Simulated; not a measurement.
**HgF: biaxial against axial strain**

Aim: for HgF, map the energy over biaxial and axial strain.

Method: DFT r2SCAN, scalar-relativistic, plane waves, PAW.

## 1. The structure to begin with

Symmetry: I4/mmm, No. 139, tetragonal system. The conventional cell has a = 3.660 Å, b = 3.660 Å, c = 10.900 Å, α = 90.00°, β = 90.00°, γ = 90.00°. Hg (site symmetry 4mm) is surrounded by 1 F at 2.31 Å and 1 Hg at 2.42 Å. F (site symmetry 4mm) is surrounded by 1 Hg at 2.31 Å.

Coordinates:

```cif
data_structure
_symmetry_space_group_name_H-M 'P 1'
_symmetry_Int_Tables_number 1
_cell_length_a 6.0333
_cell_length_b 6.0333
_cell_length_c 6.0333
_cell_angle_alpha 144.686
_cell_angle_beta 144.686
_cell_angle_gamma 50.803
_cell_volume 73.01
loop_
_atom_site_label
_atom_site_type_symbol
_atom_site_fract_x
_atom_site_fract_y
_atom_site_fract_z
_atom_site_occupancy
Hg1 Hg 0.11100 0.11100 0.00000 1
Hg2 Hg 0.88900 0.88900 0.00000 1
F1 F 0.32300 0.32300 0.00000 1
F2 F 0.67700 0.67700 0.00000 1
```

The cell is taken as given, not relaxed at this level.

## 2. Zero of energy

The reference gives a free energy of -29274.5367 eV, pressure 0.20 GPa, largest force 2.536 eV/Å and gap on the mesh 1.63 eV. It was computed beforehand with the settings of the runs below.

## 3. The scan: biaxial against axial strain

The cell is strained by p along both x and y and by q along z, with fractional coordinates fixed.

## 4. Point p = -0.050, q = -0.050

Input file input.yaml:

```yaml
crystal:
  lattice:
    - [-1.7385, 1.7385, 5.1775]
    - [1.7385, -1.7385, 5.1775]
    - [1.7385, 1.7385, -5.1775]
  atoms:
    - { symbol: Hg, position: [0.111, 0.111, 0.0] }
    - { symbol: Hg, position: [0.889, 0.889, 0.0] }
    - { symbol: F, position: [0.323, 0.323, 0.0] }
    - { symbol: F, position: [0.677, 0.677, 0.0] }
basis:
  ecutwfc: 500
kpoints:
  mp_grid: { grid: [10, 10, 10] }
hamiltonian:
  xc: r2scan
scf:
  occupations: { method: gaussian, width: 0.05 }
output:
  forces: true
  stress: true
  eigenvalues: true
```

On the command line:

```bash
$ dft run input.yaml --threads 1 --pin off --max-ram 2560MiB --backend cpu --events-out ev --progress --plain --runs-dir out
```

Output (excerpt; [...] marks lines left out):

```text
Warning: RAYON_NUM_THREADS=1 ignored (pool sized by the plan → 1); use --threads N
[...]
Pseudopotentials: kind: paw
Pseudopotential: Hg, paw, valence charge 20, recommended cutoff 500 eV (meta_gga), Hg.paw
Pseudopotential: F, paw, valence charge 7, recommended cutoff 500 eV (meta_gga), F.paw
Functional definition: r2SCAN
[...]
Crystal: 4 atoms, lattice volume = 62.594 Å³
Basis set: ecut = 500 eV, 1599 PW (Γ), FFT grids on a1+a3, a2+a3, a3, exchange–correlation on 108×108×180 points (64 copies of the dense FFT grid, shifted against one another)
Bands: 33, of which v1, the nominal top of the filled ones, is band 27 counted from 1 (26 counted from 0)
Symmetry: 16 space group operations
Space group: I4/mmm (ITA 139), of the structure as read, at distance tolerance 4.0e-5 Å
k-points: 102 of 1000
[...]
SCF iter   1: F=—  HF=-29274.017814 eV  |F-HF|=—  |Δ(HF+E_count)|=         —  Δρ=1.04e-2  dr2=4.86e-2  dr2_τ=1.08e-1  ethr=1.77e-3  ⟨swp⟩=6.2  Hψ=13618  notcnv=0  defer=9
[...]
SCF iter   7: F=-29274.044965 eV  HF=-29274.044965 eV  |F-HF|=1.40e-9  |Δ(HF+E_count)|=   4.51e-8  Δρ=3.38e-6  dr2=7.02e-9  dr2_τ=6.59e-10  ethr=1.85e-10  ⟨swp⟩=6.4  Hψ=12353  notcnv=0
[...]
SCF converged after 7 iterations
Free energy (F): -29274.044965 eV
[...]
E sigma→0 (E₀):  -29274.044965 eV
Fermi energy:    11.492119 eV
[...]
--- Forces (eV/Å), atoms counted from 1 ---
  atom   1  Hg    -0.00000000     0.00000000     4.23998687
  atom   2  Hg     0.00000000     0.00000000    -4.23998687
  atom   3  F     -0.00000000    -0.00000000    -0.55713131
  atom   4  F      0.00000000     0.00000000     0.55713131
[...]
--- Stress (GPa, compression-positive) ---
        9.376250      -0.000000      -0.000000
       -0.000000       9.376250       0.000000
       -0.000000       0.000000      33.528058
  P = ⅓ Tr σ = 17.4269 GPa (174.269 kbar)
--- Band table (eV; the first three rows and the last of 102) ---
[...]
```

It took 29 s on 1 thread of Arm Neoverse V1, shared host; peak memory 0.57 GiB.

## 5. At p = -0.050, q = 0.000

input.yaml: that of step 4 with these lines changed.

```diff
@@ -2,5 +2,5 @@
   lattice:
-    - [-1.7385, 1.7385, 5.1775]
-    - [1.7385, -1.7385, 5.1775]
-    - [1.7385, 1.7385, -5.1775]
+    - [-1.7385, 1.7385, 5.45]
+    - [1.7385, -1.7385, 5.45]
+    - [1.7385, 1.7385, -5.45]
   atoms:
```

On the command line:

```bash
$ dft run input.yaml --threads 1 --pin off --max-ram 2560MiB --backend cpu --events-out ev --progress --plain --runs-dir out
```

Output (excerpt; [...] marks lines left out):

```text
Warning: RAYON_NUM_THREADS=1 ignored (pool sized by the plan → 1); use --threads N
[...]
[... 4 set-up lines as earlier in the session ...]
[...]
Crystal: 4 atoms, lattice volume = 65.888 Å³
Basis set: ecut = 500 eV, 1655 PW (Γ), FFT grids on a1+a3, a2+a3, a3, exchange–correlation on 108×108×180 points (64 copies of the dense FFT grid, shifted against one another)
Bands: 33, of which v1, the nominal top of the filled ones, is band 27 counted from 1 (26 counted from 0)
[... 2 set-up lines as earlier in the session ...]
k-points: 102 of 1000
[...]
SCF iter   1: F=—  HF=-29274.440382 eV  |F-HF|=—  |Δ(HF+E_count)|=         —  Δρ=1.03e-2  dr2=5.25e-2  dr2_τ=9.86e-2  ethr=1.77e-3  ⟨swp⟩=5.9  Hψ=13118  notcnv=0  defer=12
[...]
SCF iter   7: F=-29274.462921 eV  HF=-29274.462921 eV  |F-HF|=2.54e-9  |Δ(HF+E_count)|=   4.22e-8  Δρ=4.13e-6  dr2=1.44e-8  dr2_τ=9.13e-10  ethr=1.85e-10  ⟨swp⟩=6.8  Hψ=12795  notcnv=0
[...]
SCF converged after 7 iterations
Free energy (F): -29274.462921 eV
[...]
E sigma→0 (E₀):  -29274.462921 eV
Fermi energy:    10.272673 eV
[...]
--- Forces (eV/Å), atoms counted from 1 ---
  atom   1  Hg     0.00000000     0.00000000     1.96161183
  atom   2  Hg     0.00000000     0.00000000    -1.96161183
  atom   3  F     -0.00000000     0.00000000    -0.81572533
  atom   4  F      0.00000000     0.00000000     0.81572533
[...]
--- Stress (GPa, compression-positive) ---
        5.297013      -0.000000       0.000000
       -0.000000       5.297013       0.000000
        0.000000       0.000000       9.440472
  P = ⅓ Tr σ = 6.6782 GPa (66.782 kbar)
--- Band table (eV; the first three rows and the last of 102) ---
[...]
```

It took 29 s on 1 thread of Arm Neoverse V1, shared host; peak memory 0.59 GiB.

## 6. Point p = -0.050, q = 0.050

input.yaml: that of step 5 with these lines changed.

```diff
@@ -2,5 +2,5 @@
   lattice:
-    - [-1.7385, 1.7385, 5.45]
-    - [1.7385, -1.7385, 5.45]
-    - [1.7385, 1.7385, -5.45]
+    - [-1.7385, 1.7385, 5.7225]
+    - [1.7385, -1.7385, 5.7225]
+    - [1.7385, 1.7385, -5.7225]
   atoms:
@@ -22 +22,5 @@
   eigenvalues: true
+  write_density: true
+  write_potential: true
+  elf: true
+  volumetric_format: npy
```

On the command line:

```bash
$ dft run input.yaml --threads 1 --pin off --max-ram 2560MiB --backend cpu --events-out ev --progress --plain --runs-dir out
```

Output:

```text
Warning: RAYON_NUM_THREADS=1 ignored (pool sized by the plan → 1); use --threads N
basis.fft_grid_basis auto: the FFT boxes are laid along the combinations [[1, -1, 0], [0, 1, 0], [1, 0, 1]] of the cell's own vectors, 4.917, 6.228 and 3.477 Å long. The dense box has 36×48×27 points. Along the cell's own vectors, as sized, it would have 48×48×48, 2.37 times as many. Of the 16 symmetry operations that the crystal satisfies within crystal.symmetry.tolerance (time reversal apart; of a slab, those that keep its plane) the dense box along the cell's own vectors carries 16, and the one as laid loses 14 of those. basis.fft_grid_basis: typed keeps the cell's own vectors: state it where this run's energies or levels are differenced outside the engine with another run's, or held beside a run that keeps those vectors. Those combinations have planes normal to reciprocal vector 3, as the cell's own vectors have. Each planar average written beside output.write_density, output.write_potential has a row for each plane of the box: 27. The volumetric files lie along those combinations, not along the cell's own vectors: a cube or XSF file states them, and fields.json those of NumPy files.
Engine: dft, aarch64-unknown-linux-gnu
[... 4 set-up lines as earlier in the session ...]
  parameter k0 = 0.174
  parameter k1 = 0.065
  parameter a1 = 4.9479
  exchange = r2scan_x(k0 = k0, k1 = k1, a1 = a1)
  correlation = r2scan_c
Crystal: 4 atoms, lattice volume = 69.182 Å³
Basis set: ecut = 500 eV, 1777 PW (Γ), FFT grids on a1−a2, a2, a1+a3, exchange–correlation on 144×192×108 points (64 copies of the dense FFT grid, shifted against one another)
Bands: 33, of which v1, the nominal top of the filled ones, is band 27 counted from 1 (26 counted from 0)
[... 1 set-up line as earlier in the session ...]
Space group: I4/mmm (ITA 139), of the structure as read, at distance tolerance 4.1e-5 Å
k-points: 102 of 1000
Non-local potential: Hg, projectors of the file, l = 0: 3, l = 1: 2, l = 2: 2, l = 3: 1
Non-local potential: F, projectors of the file, l = 0: 2, l = 1: 2, l = 2: 1
PAW form: soft (Blöchl's): semilocal exchange-correlation on the pseudo side does not see the compensation charge
PAW frozen core: Hg, regenerated for the run's functional (the file was generated under x = pbe(κ = 0.804, μ = 0.2195149727645171), c = pbe(β = 0.06672455060314922))
PAW frozen core: F, regenerated for the run's functional (the file was generated under x = pbe(κ = 0.804, μ = 0.2195149727645171), c = pbe(β = 0.06672455060314922))
PAW one-centre angular grid: Hg, 590 points (default); XC on 160 Gauss nodes
PAW one-centre angular grid: F, 302 points (default); XC on 160 Gauss nodes
Initial density: superposition of atomic densities (neutral atoms: chi_scale 0, normalization atom), corrected by the library's trained network
Initial wavefunctions: pseudopotential atomic-orbital guess
Functional: x = r2scan, c = r2scan; τ floored in thin density (d = 2e-4 eV/Å³)
SCF iter   1: F=—  HF=-29274.486799 eV  |F-HF|=—  |Δ(HF+E_count)|=         —  Δρ=1.06e-2  dr2=5.93e-2  dr2_τ=9.51e-2  ethr=1.77e-3  ⟨swp⟩=5.9  Hψ=12960  notcnv=0  defer=10
preconditioner: auto → Resta (q_TF=auto, 2.618 Å⁻¹)  ε∞=4.6  [insulator: Δε(μ)=0.352 eV  Ē_g=14.423 eV  σ=0.050 eV  W_gap=1.00  n_scr=24 (ndim 8)  ℏωp=27.5 eV  f_vac=0.077  D(μ)=0.00/eV (n_scr^D=0)  ε∞_Penn≈4.6]
SCF iter   2: F=—  HF=-29274.506660 eV  |F-HF|=—  |Δ(HF+E_count)|=   1.99e-2  Δρ=5.32e-3  dr2=9.09e-3  dr2_τ=2.16e-3  ethr=1.10e-4  ⟨swp⟩=2.0  Hψ=6575  notcnv=0  defer=157
SCF iter   3: F=—  HF=-29274.506754 eV  |F-HF|=—  |Δ(HF+E_count)|=   9.45e-5  Δρ=1.97e-3  dr2=1.84e-3  dr2_τ=2.57e-4  ethr=1.68e-5  ⟨swp⟩=2.0  Hψ=5071  notcnv=0  defer=157
SCF iter   4: F=—  HF=-29274.506702 eV  |F-HF|=—  |Δ(HF+E_count)|=   5.25e-5  Δρ=3.90e-4  dr2=5.45e-5  dr2_τ=1.36e-5  ethr=3.41e-6  ⟨swp⟩=2.5  Hψ=4900  notcnv=0  defer=157
SCF iter   5: F=—  HF=-29274.506720 eV  |F-HF|=—  |Δ(HF+E_count)|=   1.78e-5  Δρ=9.27e-5  dr2=6.06e-6  dr2_τ=9.02e-7  ethr=1.01e-7  ⟨swp⟩=2.5  Hψ=5110  notcnv=0  defer=157
SCF iter   6: F=—  HF=-29274.506722 eV  |F-HF|=—  |Δ(HF+E_count)|=   2.64e-6  Δρ=2.21e-5  dr2=4.64e-7  dr2_τ=4.74e-8  ethr=1.12e-8  ⟨swp⟩=2.0  Hψ=5134  notcnv=0  defer=157
SCF iter   7: F=-29274.506722 eV  HF=-29274.506722 eV  |F-HF|=9.63e-9  |Δ(HF+E_count)|=   8.48e-8  Δρ=5.52e-6  dr2=2.76e-8  dr2_τ=1.69e-9  ethr=1.85e-10  ⟨swp⟩=12.3  Hψ=22185  notcnv=0
SCF 1 converged in 7 iterations: F = -29274.506722 eV  dr2 = 2.76e-8
SCF converged after 7 iterations
Free energy (F): -29274.506722 eV
Harris-Foulkes:  -29274.506722 eV  (|F-HF|=9.63e-9)
Internal energy: -29274.506722 eV  (E = F + TS)
E sigma→0 (E₀):  -29274.506722 eV
Fermi energy:    9.219324 eV
--- Per-component energies (eV) ---
  E_band       = -975.003617
  E_kinetic    = 1621.321304
  E_local      = -6552.137129  (includes V_loc(G=0)·N_el)
  E_nonlocal   = 298.221309
  E_hartree    = 2734.816674
  E_xc         = -572.595802
  E_vxc        = -807.779360  (∫ρ·V_xc dr)
  E_paw        = -20349.880213  (= ΣΔE_a)
  E_vpaw       = -1060.624384  (= ΣTr[D̂ρ^β])
  E_aug_tail   = 0.002864  (compensation charges beyond the density's cutoff)
  E_vtau       = 56.354553  (kinetic-family band-sum trace: ∫τ·v_τ [+ j·A + Jᵃ·Aᵃ] dr)
  E_ewald      = -6453.895091
  E_core_change = -0.360638  (= ΣΔE_core)
  E_smearing   = -0.000000  (= −TS)
  E_closure    = -0.000000  (closes the sum)
  Σ components = -29274.506722   (vs F -29274.506722, Δ=0.00e0)
--- Forces (eV/Å), atoms counted from 1 ---
  atom   1  Hg     0.00000000    -0.00000000     0.62830366
  atom   2  Hg     0.00000000     0.00000000    -0.62830366
  atom   3  F      0.00000000    -0.00000000    -0.79485147
  atom   4  F      0.00000000    -0.00000000     0.79485147
  max |Σ_I F_I| component: 1.11e-16 eV/Å
--- Stress (GPa, compression-positive) ---
        2.044572       0.000000      -0.000000
        0.000000       2.044572      -0.000000
        0.000000      -0.000000      -3.823916
  P = ⅓ Tr σ = 0.0884 GPa (0.884 kbar)
--- Band table (eV; the first three rows and the last of 102) ---
  k-point 0: bands = ["-106.3022", "-106.2920", "-54.3541", "-54.1646", "-54.1374", "-54.1374", "-54.1204", "-54.1204", "-14.2214", "-13.8947", "1.8727", "3.2748", "3.3635", "3.3635", "3.4972", "3.8860", "3.8860", "4.1147", "4.3098", "4.3877", "4.4197", "5.0856", "6.0382", "6.0382", "6.1009", "6.1009", "6.2310", "11.5808", "14.4159", "19.9338", "19.9338", "22.1553", "22.9104"]
  k-point 1: bands = ["-106.3022", "-106.2920", "-54.3539", "-54.1645", "-54.1380", "-54.1380", "-54.1210", "-54.1209", "-14.1948", "-13.8984", "1.9076", "3.2851", "3.2993", "3.3647", "3.4562", "3.6863", "3.8643", "3.9277", "4.3122", "4.5187", "4.5762", "5.0399", "5.5445", "6.0509", "6.1100", "6.2795", "7.0727", "11.7922", "14.7073", "18.6971", "18.7575", "21.1514", "22.4000"]
  k-point 2: bands = ["-106.3021", "-106.2919", "-54.3536", "-54.1645", "-54.1395", "-54.1394", "-54.1224", "-54.1223", "-14.1283", "-13.9118", "1.9917", "3.0857", "3.2398", "3.3646", "3.4474", "3.5188", "3.5347", "4.0398", "4.3109", "4.6097", "4.7624", "4.8934", "5.6088", "6.0514", "6.1106", "6.6978", "7.9015", "12.3345", "15.4711", "17.0625", "17.0773", "19.8306", "20.4136"]
  k-point 101: bands = ["-106.3022", "-106.2920", "-54.3532", "-54.1654", "-54.1376", "-54.1376", "-54.1202", "-54.1202", "-14.2136", "-13.8999", "2.2478", "3.0435", "3.0435", "3.1717", "3.2191", "3.5568", "3.8497", "4.1393", "4.2843", "4.5083", "4.5083", "5.6838", "5.6838", "6.1248", "6.1248", "6.4104", "7.5699", "9.3900", "16.2256", "20.0898", "20.0898", "20.7507", "22.0496"]
```

Run time: 52 s. Hardware: 1 thread of Arm Neoverse V1, shared host; peak memory 0.66 GiB.

The maps below are laid out on this run's own conventional cell (a, b, c = 3.477, 3.477, 11.445 Å).

Density in a lattice plane of the grid's cell (edges 3.48 and 11.45 Å, at 0.000 of the third edge), which holds Hg and F.

Ten even steps from '0' (0.01 e/Å³) to '9' (16.28 e/Å³):
```
21000001
95100015
53000003
00000000
00000000
52000002
51000001
00000000
00000000
00000000
00000000
00000000
51000001
52000002
00000000
00000000
53000003
95100015
21000001
00000000
```
Columns run along the first of these edges and rows up along the second, over one cell in 8 and 20 even steps from the bottom left corner. Atoms in the plane (fractional): Hg at (0.00, 0.11), Hg at (0.00, 0.89), F at (0.00, 0.32), F at (0.00, 0.68).

ELF in the same plane.

Ten even steps from ' ' (0.00) to '@' (0.80):
```
++++--::  ::--++
@@**++::  ::++**
##**==..  ..==**
::::..      ..::
**++..      ..++
##@@##      ##@@
%%@@**      **@@
##++..      ..++
                
                
                
##++..      ..++
%%@@**      **@@
##@@##      ##@@
**++..      ..++
::::..      ..::
##**==..  ..==**
@@**++::  ::++**
++++--::  ::--++
------::  ::----
```
Columns run along the first of these edges and rows up along the second, over one cell in 8 and 20 even steps from the bottom left corner. Atoms in the plane (fractional): Hg at (0.00, 0.11), Hg at (0.00, 0.89), F at (0.00, 0.32), F at (0.00, 0.68).

Both are smooth fields of the valence electrons: close to the nuclei they are not physical.

Maxima of ELF outside the ion cores: 0.82 in the shell around F, 0.5 Å from F.

## 7. Point p = 0.000, q = -0.050

input.yaml: that of step 6 with these lines changed.

```diff
@@ -2,5 +2,5 @@
   lattice:
-    - [-1.7385, 1.7385, 5.7225]
-    - [1.7385, -1.7385, 5.7225]
-    - [1.7385, 1.7385, -5.7225]
+    - [-1.83, 1.83, 5.1775]
+    - [1.83, -1.83, 5.1775]
+    - [1.83, 1.83, -5.1775]
   atoms:
@@ -22,5 +22 @@
   eigenvalues: true
-  write_density: true
-  write_potential: true
-  elf: true
-  volumetric_format: npy
```

On the command line:

```bash
$ dft run input.yaml --threads 1 --pin off --max-ram 2560MiB --backend cpu --events-out ev --progress --plain --runs-dir out
```

Output (excerpt; [...] marks lines left out):

```text
Warning: RAYON_NUM_THREADS=1 ignored (pool sized by the plan → 1); use --threads N
[...]
[... 4 set-up lines as earlier in the session ...]
[...]
Crystal: 4 atoms, lattice volume = 69.356 Å³
Basis set: ecut = 500 eV, 1799 PW (Γ), FFT grids on a1+a3, a2+a3, a3, exchange–correlation on 108×108×180 points (64 copies of the dense FFT grid, shifted against one another)
Bands: 33, of which v1, the nominal top of the filled ones, is band 27 counted from 1 (26 counted from 0)
[... 2 set-up lines as earlier in the session ...]
k-points: 102 of 1000
[...]
SCF iter   1: F=—  HF=-29274.236178 eV  |F-HF|=—  |Δ(HF+E_count)|=         —  Δρ=9.89e-3  dr2=5.16e-2  dr2_τ=1.03e-1  ethr=1.77e-3  ⟨swp⟩=6.2  Hψ=14633  notcnv=0  defer=11
[...]
SCF iter   7: F=-29274.255289 eV  HF=-29274.255289 eV  |F-HF|=1.66e-9  |Δ(HF+E_count)|=   3.91e-8  Δρ=3.37e-6  dr2=9.65e-9  dr2_τ=9.08e-10  ethr=1.85e-10  ⟨swp⟩=7.0  Hψ=12692  notcnv=0
[...]
SCF converged after 7 iterations
Free energy (F): -29274.255289 eV
[...]
E sigma→0 (E₀):  -29274.255289 eV
Fermi energy:    9.532599 eV
[...]
--- Forces (eV/Å), atoms counted from 1 ---
  atom   1  Hg    -0.00000000    -0.00000000     4.86861266
  atom   2  Hg     0.00000000    -0.00000000    -4.86861266
  atom   3  F     -0.00000000     0.00000000    -0.54150501
  atom   4  F      0.00000000    -0.00000000     0.54150501
[...]
--- Stress (GPa, compression-positive) ---
        1.533674      -0.000000      -0.000000
       -0.000000       1.533674       0.000000
       -0.000000       0.000000      23.920977
  P = ⅓ Tr σ = 8.9961 GPa (89.961 kbar)
--- Band table (eV; the first three rows and the last of 102) ---
[...]
```

Run time: 33 s. Hardware: 1 thread of Arm Neoverse V1, shared host; peak memory 0.6 GiB.

## 8. At p = 0.000, q = 0.050

input.yaml: that of step 7 with these lines changed.

```diff
@@ -2,5 +2,5 @@
   lattice:
-    - [-1.83, 1.83, 5.1775]
-    - [1.83, -1.83, 5.1775]
-    - [1.83, 1.83, -5.1775]
+    - [-1.83, 1.83, 5.7225]
+    - [1.83, -1.83, 5.7225]
+    - [1.83, 1.83, -5.7225]
   atoms:
```

On the command line:

```bash
$ dft run input.yaml --threads 1 --pin off --max-ram 2560MiB --backend cpu --events-out ev --progress --plain --runs-dir out
```

Output (excerpt; [...] marks lines left out):

```text
[...]
SCF converged after 7 iterations
Free energy (F): -29274.460461 eV
[...]
E sigma→0 (E₀):  -29274.460461 eV
Fermi energy:    7.436882 eV
[...]
--- Forces (eV/Å), atoms counted from 1 ---
  atom   1  Hg    -0.00000000     0.00000000     1.15370954
  atom   2  Hg     0.00000000    -0.00000000    -1.15370954
  atom   3  F     -0.00000000    -0.00000000    -0.77534567
  atom   4  F      0.00000000     0.00000000     0.77534567
[...]
--- Stress (GPa, compression-positive) ---
       -3.295466      -0.000000      -0.000000
       -0.000000      -3.295466       0.000000
       -0.000000      -0.000000      -8.353417
  P = ⅓ Tr σ = -4.9814 GPa (-49.814 kbar)
--- Band table (eV; the first three rows and the last of 102) ---
[...]
```

Run time: 39 s. Hardware: 1 thread of Arm Neoverse V1, shared host; peak memory 0.63 GiB.

[end of part 1 of 2]
